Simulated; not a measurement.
Program: an electronic-structure code.

Input file:

```yaml
accuracy: low
crystal:
  lattice:
    - [7.681863, 0.0, 0.0]
    - [0.0, 7.831099, 0.0]
    - [0.0, 0.0, 18.543907]
  atoms:
    - { symbol: "Y", position: [0.0, 0.0, 0.0539261] }
    - { symbol: H, position: [0.25, 0.0, 0.1137183] }
    - { symbol: Se, position: [0.0, 0.25, 0.1735105] }
    - { symbol: "Y", position: [0.25, 0.0, 0.2333027] }
    - { symbol: H, position: [0.5, 0.0, 0.293095] }
    - { symbol: Se, position: [0.25, 0.25, 0.3528872] }
    - { symbol: "Y", position: [0.0, 0.5, 0.0539261] }
    - { symbol: H, position: [0.25, 0.5, 0.1137183] }
    - { symbol: Se, position: [0.0, 0.75, 0.1735105] }
    - { symbol: "Y", position: [0.25, 0.5, 0.2333027] }
    - { symbol: H, position: [0.5, 0.5, 0.293095] }
    - { symbol: Se, position: [0.25, 0.75, 0.3528872] }
    - { symbol: "Y", position: [0.5, 0.0, 0.0539261] }
    - { symbol: H, position: [0.75, 0.0, 0.1137183] }
    - { symbol: Se, position: [0.5, 0.25, 0.1735105] }
    - { symbol: "Y", position: [0.75, 0.0, 0.2333027] }
    - { symbol: H, position: [1.0, 0.0, 0.293095] }
    - { symbol: Se, position: [0.75, 0.25, 0.3528872] }
    - { symbol: "Y", position: [0.5, 0.5, 0.0539261] }
    - { symbol: H, position: [0.75, 0.5, 0.1137183] }
    - { symbol: Se, position: [0.5, 0.75, 0.1735105] }
    - { symbol: "Y", position: [0.75, 0.5, 0.2333027] }
    - { symbol: H, position: [1.0, 0.5, 0.293095] }
    - { symbol: Se, position: [0.75, 0.75, 0.3528872] }
    - { symbol: S, position: [0.2405083, -0.0001442, 0.5497491] }
    - { symbol: H, position: [0.2979086, 0.1591676, 0.5605343] }
    - { symbol: H, position: [0.0742648, 0.0440943, 0.5605343] }
basis:
  ecutwfc: 420.0
kpoints:
  mp_grid: { grid: [1, 1, 1] }
hamiltonian:
  xc: pbe
  dispersion: d3bj
scf:
  occupations: { method: fermi_dirac, width: 0.02 }
  lower_state_search: "off"
  max_iter: 90
md:
  timestep: 0.5
  n_steps: 25
  ensemble: nvt
  initial_velocities: zero
  seed: 7261
  initial_site_velocities:
    - { site: 24, velocity: [0.0, 0.0, -0.010642] }
    - { site: 25, velocity: [0.0, 0.0, -0.010642] }
    - { site: 26, velocity: [0.0, 0.0, -0.010642] }
  constraints: [{ sites: [0, 1, 6, 7, 12, 13, 18, 19] }]
```

Command:

```bash
$ dft run input.yaml --threads 2 --pin off --max-ram 5120MiB --backend cpu --events-out ev --progress --plain --runs-dir out
```

**Question.** Does this input run?

**Answer.** The input was rejected before any iteration.

```
Error: YAML parse error: error: line 49 column 13: unknown variant `nvt`, expected one of nve, nve_milne, nvt_langevin, nvt_nose_hoover, npt_langevin
  --> <input>:49:13
   |
47 |   timestep: 0.5
48 |   n_steps: 25
49 |   ensemble: nvt
   |             ^ unknown variant `nvt`, expected one of nve, nve_milne, nvt_langevin, nvt_nose_hoover, npt_langevin
50 |   initial_velocities: zero
51 |   seed: 7261
```

The PBE-D3(BJ) dynamics run behind this (27 atoms in its input) lasted 0.03 s of wall time on 2 threads of Arm Neoverse V1. The host was shared with other jobs. The program was a development build.
